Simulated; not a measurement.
# F on a Ge(100) slab cut from the Fd-3m phase: a line through a two-coordinate scan

One line of a two-coordinate grid on F on a Ge(100) slab cut from the Fd-3m phase (4 atoms of substrate and one adsorbate in a 1 × 1 cell): position of F5 along the first surface vector, from above Ge4 is varied, at position of F5 along the second surface vector, from above Ge4 = 0.250.

Program: an electronic-structure code. Level of theory: DFT PBE+D3(BJ), scalar-relativistic, plane waves, PAW. These are calculated values, not measurements.

4 further runs of the same task are left out: 4 set aside as unsound or not needed.

### 1 Starting point

The structure is monoclinic, space group Pm (No. 6). The conventional cell has a = 4.030 Å, b = 4.030 Å, c = 21.742 Å, α = 90.00°, β = 90.00°, γ = 90.00°. Around Ge (site symmetry m) lie 2 Ge at 2.47 Å. Around Ge (site symmetry m) lie 4 Ge at 2.47 to 2.51 Å. Ge (site symmetry m) has 2 Ge at 2.47 Å and 1 F at 3.55 Å as nearest neighbours. Around F (site symmetry m) lie 1 Ge at 3.55 Å.

As a file:

```
CELL_PARAMETERS angstrom
4.03036 0.00000 0.00000
0.00000 4.03036 0.00000
0.00000 0.00000 21.74166
ATOMIC_POSITIONS crystal
Ge 0.00000 0.50000 0.18398
Ge 0.00000 0.00000 0.24952
Ge 0.50000 0.00000 0.31819
Ge 0.50000 0.50000 0.38367
F 0.50000 0.75000 0.54005
```

This is the geometry of the first run shown, built on a cell relaxed beforehand with the same method.

### 2 The scan

Atoms count from 1 in the order of the input.

F is moved over the surface cell at a fixed height above a rigid substrate; the origin of the map has the adsorbate above Ge4; the height is held at 3.40 Å.

- position of F5 along the first surface vector, from above Ge4: 8 values from 0.000 to 0.875, periodic
- position of F5 along the second surface vector, from above Ge4: 8 values from 0.000 to 0.875, periodic

Nothing else is relaxed. Points are written as (first, second).

The two vectors of the plane (Å): (4.030, 0.000, 0.000); (0.000, 4.030, 0.000).

### 3 Grid point (0/8, 2/8) of the map's two axes

A dipole layer in the vacuum cancels the field that periodic copies would set up if the slab's two faces differ.

input.yaml

```yaml
crystal:
  lattice:
    - [4.0303587917, 0.0, 0.0]
    - [0.0, 4.0303587917, 0.0]
    - [0.0, 0.0, 21.7416627734]
  atoms:
    - { symbol: Ge, position: [0.0, 0.5, 0.1839785688] }
    - { symbol: Ge, position: [0.0, 0.0, 0.2495184969] }
    - { symbol: Ge, position: [0.5, 0.0, 0.3181867399] }
    - { symbol: Ge, position: [0.5, 0.5, 0.3836717946] }
    - { symbol: F, position: [0.5, 0.75, 0.540053578] }
basis:
  ecutwfc: 420
kpoints:
  mp_grid: { grid: [7, 7, 1] }
hamiltonian:
  xc: pbe
  pseudopotentials: { kind: paw, paw: { folder: soft_1 } }
  dispersion: d3bj
scf:
  occupations: { method: gaussian, width: 0.1 }
output:
  forces: true
  eigenvalues: true
efield:
  axis: 3
  dipole_correction: true
  ramp_width: 0.04
```

Launch:

```bash
dft run input.yaml --threads 1 --pin off --max-ram 3072MiB --backend cpu --events-out ev --progress --plain --runs-dir out
```

Output, cut to the lines that bear on the results:

```text
Warning: RAYON_NUM_THREADS=1 ignored (pool sized by the plan → 1); use --threads N
[...]
Pseudopotentials: kind: paw
Pseudopotential: Ge, paw, valence charge 14, recommended cutoff 420 eV (normal), <dir>
Pseudopotential: F, paw, valence charge 7, recommended cutoff 420 eV (normal), <dir>
Functional definition: PBE
[...]
Crystal: 5 atoms, lattice volume = 353.167 Å³
Basis set: ecut = 420 eV, 6937 PW (Γ), exchange–correlation on 54×54×300 points (8 copies of the dense FFT grid, shifted against one another)
Bands: 38, of which v1, the nominal top of the filled ones, is band 32 counted from 1 (31 counted from 0)
Symmetry: 2 space group operations
Space group: Pm (ITA 6), of the structure as read, at distance tolerance 7.1e-5 Å
k-points: 16 of 49 (time reversal used)
[...]
SCF iter   1: F=—  HF=-17987.497872 eV  |F-HF|=—  |Δ(HF+E_count)|=         —  Δρ=4.38e-2  dr2=1.91e1  ethr=3.10e-3  p=-0.000 e·Å  D=-6.64e-8 V/Å  ΔV_dip=0.00 eV  dr2_dipole=7.72e0  V_vac-E_F(+/−)=6.21/6.21 eV  ⟨swp⟩=7.2  Hψ=2643  notcnv=0
[...]
SCF iter  22: F=-17983.012511 eV  HF=-17983.012511 eV  |F-HF|=4.19e-8  |Δ(HF+E_count)|=   1.88e-8  Δρ=2.97e-6  dr2=4.49e-8  ethr=1.59e-10  p=-0.506 e·Å  D=-2.59e-1 V/Å  ΔV_dip=5.64 eV  dr2_dipole=1.74e-8  V_vac-E_F(+/−)=10.52/4.88 eV  ⟨swp⟩=11.9  Hψ=2978  notcnv=0
[...]
SCF converged after 22 iterations
Free energy (F): -17983.012511 eV
[...]
E sigma→0 (E₀):  -17982.975532 eV
Entropy (-TS):   -0.073959 eV (-14.792 meV/atom)
Fermi energy:    -3.429529 eV
Dipole field:    D = -0.259375 V/Å  (p = -0.506229 e·Å, saw-weighted, corrected)
Work function:   Φ+ = 10.5169 eV   Φ− = 4.8776 eV
Levels:          The Fermi level and band energies are counted from a zero that moves with the ramp; work functions are not
[...]
--- Forces (eV/Å), atoms counted from 1 ---
  atom   1  Ge     0.00000000     0.01499797    -0.08117282
  atom   2  Ge     0.00000000     0.01177310     0.09152924
  atom   3  Ge     0.00000000    -0.04410307     0.05383006
  atom   4  Ge     0.00000000     0.12434372     0.61335462
  atom   5  F      0.00000000    -0.10700595    -0.67755262
[...]
--- Band table (eV; the first three rows and the last of 16) ---
[...]
```

It took 13 s on 1 thread of Intel Xeon Platinum 8559C (Emerald Rapids), shared host; peak memory 0.54 GiB.

From the log: work function 10.52 eV (top face), 4.88 eV (bottom face); dipole along +c -0.506 e·Å per cell.

### 4 Point (1/8, 2/8) of the map's two axes

Edit input.yaml of step 3 so:

```diff
@@ -10,3 +10,3 @@
     - { symbol: Ge, position: [0.5, 0.5, 0.3836717946] }
-    - { symbol: F, position: [0.5, 0.75, 0.540053578] }
+    - { symbol: F, position: [0.625, 0.75, 0.540053578] }
 basis:
```

Launch:

```bash
dft run input.yaml --threads 1 --pin off --max-ram 3072MiB --backend cpu --events-out ev --progress --plain --runs-dir out
```

Output, cut to the lines that bear on the results:

```text
Warning: RAYON_NUM_THREADS=1 ignored (pool sized by the plan → 1); use --threads N
[...]
Pseudopotentials: kind: paw
Pseudopotential: Ge, paw, valence charge 14, recommended cutoff 420 eV (normal), <dir>
Pseudopotential: F, paw, valence charge 7, recommended cutoff 420 eV (normal), <dir>
Functional definition: PBE
[...]
Crystal: 5 atoms, lattice volume = 353.167 Å³
Basis set: ecut = 420 eV, 6937 PW (Γ), exchange–correlation on 54×54×300 points (8 copies of the dense FFT grid, shifted against one another)
Bands: 38, of which v1, the nominal top of the filled ones, is band 32 counted from 1 (31 counted from 0)
Symmetry: 1 space group operations
Space group: P1 (ITA 1), of the structure as read, at distance tolerance 7.1e-5 Å
k-points: 25 of 49 (time reversal used)
[...]
SCF iter  21: F=-17983.001958 eV  HF=-17983.001958 eV  |F-HF|=1.40e-8  |Δ(HF+E_count)|=   5.24e-8  Δρ=3.20e-6  dr2=7.21e-8  ethr=1.59e-10  p=-0.506 e·Å  D=-2.59e-1 V/Å  ΔV_dip=5.64 eV  dr2_dipole=1.18e-10  V_vac-E_F(+/−)=10.52/4.88 eV  ⟨swp⟩=9.5  Hψ=4632  notcnv=0
[...]
SCF converged after 21 iterations
Free energy (F): -17983.001958 eV
[...]
E sigma→0 (E₀):  -17982.964553 eV
Entropy (-TS):   -0.074810 eV (-14.962 meV/atom)
Fermi energy:    -3.431326 eV
Dipole field:    D = -0.259285 V/Å  (p = -0.506053 e·Å, saw-weighted, corrected)
Work function:   Φ+ = 10.5175 eV   Φ− = 4.8802 eV
Levels:          The Fermi level and band energies are counted from a zero that moves with the ramp; work functions are not
[...]
--- Forces (eV/Å), atoms counted from 1 ---
  atom   1  Ge     0.00018631     0.01381291    -0.07835757
  atom   2  Ge     0.00449821     0.01102483     0.08826218
  atom   3  Ge     0.02757729    -0.04100202     0.04424552
  atom   4  Ge     0.00732105     0.11627660     0.59839674
  atom   5  F     -0.03956678    -0.10011736    -0.65254351
[...]
--- Band table (eV; the first three rows and the last of 25) ---
[...]
```

Run time: 20 s. Hardware: 1 thread of Intel Xeon Platinum 8559C (Emerald Rapids), shared host; peak memory 0.63 GiB.

This gives work function 10.52 eV (top face), 4.88 eV (bottom face); dipole along +c -0.506 e·Å per cell.

### 5 Grid point (2/8, 2/8) of the map's two axes

Edit input.yaml of step 4 so:

```diff
@@ -10,3 +10,3 @@
     - { symbol: Ge, position: [0.5, 0.5, 0.3836717946] }
-    - { symbol: F, position: [0.625, 0.75, 0.540053578] }
+    - { symbol: F, position: [0.75, 0.75, 0.540053578] }
 basis:
```

Launch:

```bash
dft run input.yaml --threads 1 --pin off --max-ram 3072MiB --backend cpu --events-out ev --progress --plain --runs-dir out
```

Output, cut to the lines that bear on the results:

```text
Warning: RAYON_NUM_THREADS=1 ignored (pool sized by the plan → 1); use --threads N
[...]
Pseudopotentials: kind: paw
Pseudopotential: Ge, paw, valence charge 14, recommended cutoff 420 eV (normal), <dir>
Pseudopotential: F, paw, valence charge 7, recommended cutoff 420 eV (normal), <dir>
Functional definition: PBE
[...]
Crystal: 5 atoms, lattice volume = 353.167 Å³
Basis set: ecut = 420 eV, 6937 PW (Γ), exchange–correlation on 54×54×300 points (8 copies of the dense FFT grid, shifted against one another)
Bands: 38, of which v1, the nominal top of the filled ones, is band 32 counted from 1 (31 counted from 0)
Symmetry: 1 space group operations
Space group: P1 (ITA 1), of the structure as read, at distance tolerance 7.1e-5 Å
k-points: 25 of 49 (time reversal used)
[...]
SCF iter  24: F=-17982.976750 eV  HF=-17982.976750 eV  |F-HF|=4.86e-8  |Δ(HF+E_count)|=   2.30e-8  Δρ=4.21e-6  dr2=3.06e-8  ethr=1.59e-10  p=-0.506 e·Å  D=-2.59e-1 V/Å  ΔV_dip=5.64 eV  dr2_dipole=1.51e-11  V_vac-E_F(+/−)=10.52/4.88 eV  ⟨swp⟩=10.7  Hψ=3866  notcnv=0
[...]
SCF converged after 24 iterations
Free energy (F): -17982.976750 eV
[...]
E sigma→0 (E₀):  -17982.938389 eV
Entropy (-TS):   -0.076723 eV (-15.345 meV/atom)
Fermi energy:    -3.435684 eV
Dipole field:    D = -0.259401 V/Å  (p = -0.506279 e·Å, saw-weighted, corrected)
Work function:   Φ+ = 10.5232 eV   Φ− = 4.8834 eV
Levels:          The Fermi level and band energies are counted from a zero that moves with the ramp; work functions are not
[...]
--- Forces (eV/Å), atoms counted from 1 ---
  atom   1  Ge    -0.00090017     0.01086236    -0.07161416
  atom   2  Ge     0.00693926     0.00926978     0.08019700
  atom   3  Ge     0.03822739    -0.03358980     0.02136786
  atom   4  Ge     0.01092359     0.09707820     0.56342947
  atom   5  F     -0.05518266    -0.08361762    -0.59335855
[...]
--- Band table (eV; the first three rows and the last of 25) ---
[...]
```

It took 21 s on 1 thread of Intel Xeon Platinum 8559C (Emerald Rapids), shared host; peak memory 0.62 GiB.

This gives work function 10.52 eV (top face), 4.88 eV (bottom face); dipole along +c -0.506 e·Å per cell.

### 6 The run at (3/8, 2/8) of the map's two axes

Edit input.yaml of step 5 so:

```diff
@@ -10,3 +10,3 @@
     - { symbol: Ge, position: [0.5, 0.5, 0.3836717946] }
-    - { symbol: F, position: [0.75, 0.75, 0.540053578] }
+    - { symbol: F, position: [0.875, 0.75, 0.540053578] }
 basis:
```

Launch:

```bash
dft run input.yaml --threads 1 --pin off --max-ram 3072MiB --backend cpu --events-out ev --progress --plain --runs-dir out
```

Output, cut to the lines that bear on the results:

```text
Warning: RAYON_NUM_THREADS=1 ignored (pool sized by the plan → 1); use --threads N
[...]
Pseudopotentials: kind: paw
Pseudopotential: Ge, paw, valence charge 14, recommended cutoff 420 eV (normal), <dir>
Pseudopotential: F, paw, valence charge 7, recommended cutoff 420 eV (normal), <dir>
Functional definition: PBE
[...]
Crystal: 5 atoms, lattice volume = 353.167 Å³
Basis set: ecut = 420 eV, 6937 PW (Γ), exchange–correlation on 54×54×300 points (8 copies of the dense FFT grid, shifted against one another)
Bands: 38, of which v1, the nominal top of the filled ones, is band 32 counted from 1 (31 counted from 0)
Symmetry: 1 space group operations
Space group: P1 (ITA 1), of the structure as read, at distance tolerance 7.1e-5 Å
k-points: 25 of 49 (time reversal used)
[...]
SCF iter  25: F=-17982.951886 eV  HF=-17982.951886 eV  |F-HF|=3.13e-8  |Δ(HF+E_count)|=   2.16e-8  Δρ=2.24e-6  dr2=2.51e-8  ethr=1.59e-10  p=-0.507 e·Å  D=-2.60e-1 V/Å  ΔV_dip=5.64 eV  dr2_dipole=6.07e-10  V_vac-E_F(+/−)=10.53/4.89 eV  ⟨swp⟩=10.0  Hψ=3642  notcnv=0
[...]
SCF converged after 25 iterations
Free energy (F): -17982.951886 eV
[...]
E sigma→0 (E₀):  -17982.912663 eV
Entropy (-TS):   -0.078446 eV (-15.689 meV/atom)
Fermi energy:    -3.440587 eV
Dipole field:    D = -0.259507 V/Å  (p = -0.506485 e·Å, saw-weighted, corrected)
Work function:   Φ+ = 10.5290 eV   Φ− = 4.8869 eV
Levels:          The Fermi level and band energies are counted from a zero that moves with the ramp; work functions are not
[...]
--- Forces (eV/Å), atoms counted from 1 ---
  atom   1  Ge    -0.00158593     0.00772534    -0.06471955
  atom   2  Ge     0.00535560     0.00758006     0.07134429
  atom   3  Ge     0.02650725    -0.02624762    -0.00062717
  atom   4  Ge     0.00823744     0.07805490     0.52919589
  atom   5  F     -0.03851718    -0.06711366    -0.53520593
[...]
--- Band table (eV; the first three rows and the last of 25) ---
[...]
```

Run time: 21 s. Hardware: 1 thread of Intel Xeon Platinum 8559C (Emerald Rapids), shared host; peak memory 0.62 GiB.

Read from this run: work function 10.53 eV (top face), 4.89 eV (bottom face); dipole along +c -0.506 e·Å per cell.

### 7 The run at (4/8, 2/8) of the map's two axes

Edit input.yaml of step 6 so:

```diff
@@ -10,3 +10,3 @@
     - { symbol: Ge, position: [0.5, 0.5, 0.3836717946] }
-    - { symbol: F, position: [0.875, 0.75, 0.540053578] }
+    - { symbol: F, position: [1.0, 0.75, 0.540053578] }
 basis:
```

Launch:

```bash
dft run input.yaml --threads 1 --pin off --max-ram 3072MiB --backend cpu --events-out ev --progress --plain --runs-dir out
```

Output, cut to the lines that bear on the results:

```text
Warning: RAYON_NUM_THREADS=1 ignored (pool sized by the plan → 1); use --threads N
[...]
Pseudopotentials: kind: paw
Pseudopotential: Ge, paw, valence charge 14, recommended cutoff 420 eV (normal), <dir>
Pseudopotential: F, paw, valence charge 7, recommended cutoff 420 eV (normal), <dir>
Functional definition: PBE
[...]
Crystal: 5 atoms, lattice volume = 353.167 Å³
Basis set: ecut = 420 eV, 6937 PW (Γ), exchange–correlation on 54×54×300 points (8 copies of the dense FFT grid, shifted against one another)
Bands: 38, of which v1, the nominal top of the filled ones, is band 32 counted from 1 (31 counted from 0)
Symmetry: 2 space group operations
Space group: Pm (ITA 6), of the structure as read, at distance tolerance 7.1e-5 Å
k-points: 16 of 49 (time reversal used)
[...]
SCF iter  24: F=-17982.941682 eV  HF=-17982.941682 eV  |F-HF|=1.15e-8  |Δ(HF+E_count)|=  4.26e-10  Δρ=2.15e-6  dr2=1.29e-8  ethr=1.59e-10  p=-0.507 e·Å  D=-2.60e-1 V/Å  ΔV_dip=5.64 eV  dr2_dipole=6.46e-10  V_vac-E_F(+/−)=10.53/4.89 eV  ⟨swp⟩=3.2  Hψ=1546  notcnv=0
[...]
SCF converged after 24 iterations
Free energy (F): -17982.941682 eV
[...]
E sigma→0 (E₀):  -17982.902130 eV
Entropy (-TS):   -0.079102 eV (-15.820 meV/atom)
Fermi energy:    -3.442415 eV
Dipole field:    D = -0.259514 V/Å  (p = -0.506499 e·Å, saw-weighted, corrected)
Work function:   Φ+ = 10.5309 eV   Φ− = 4.8886 eV
Levels:          The Fermi level and band energies are counted from a zero that moves with the ramp; work functions are not
[...]
--- Forces (eV/Å), atoms counted from 1 ---
  atom   1  Ge     0.00000000     0.00635353    -0.06184993
  atom   2  Ge     0.00000000     0.00689811     0.06743748
  atom   3  Ge     0.00000000    -0.02322205    -0.00958720
  atom   4  Ge     0.00000000     0.07019481     0.51528789
  atom   5  F      0.00000000    -0.06022577    -0.51127861
[...]
--- Band table (eV; the first three rows and the last of 16) ---
[...]
```

Run time: 15 s. Hardware: 1 thread of Intel Xeon Platinum 8559C (Emerald Rapids), shared host; peak memory 0.56 GiB.

From the log: work function 10.53 eV (top face), 4.89 eV (bottom face); dipole along +c -0.506 e·Å per cell.

### 8 The line in numbers

```
position of F5 along the first surface vector, from above Ge4  step  energy (meV)  slope (meV per unit fraction)
                                                        0.000     3             0                              0
                                                        0.125     4            11                            160
                                                        0.250     5            36                            222
                                                        0.375     6            61                            155
                                                        0.500     7            71                              0
                                                        0.625     –            61                           −155
                                                        0.750     –            36                           −222
                                                        0.875     –            11                           −160
```

Energies count from the lowest point of the line. Rows without a step come from runs not printed here or follow by symmetry. Slopes come from the forces (and the stress, where the cell changes), not from differences of energies.

Along the line the energy is lowest at 0.000. The highest point computed, at 0.500, lies 71 meV above the lowest. This is one cut through a surface in two coordinates; the map's lowest point lies off it. The host is rigid and the atom is kept to this plane, so wells and barriers of the map are not those of diffusion. The final runs have no spin polarisation, so no magnetic state was tried and one may lie lower.
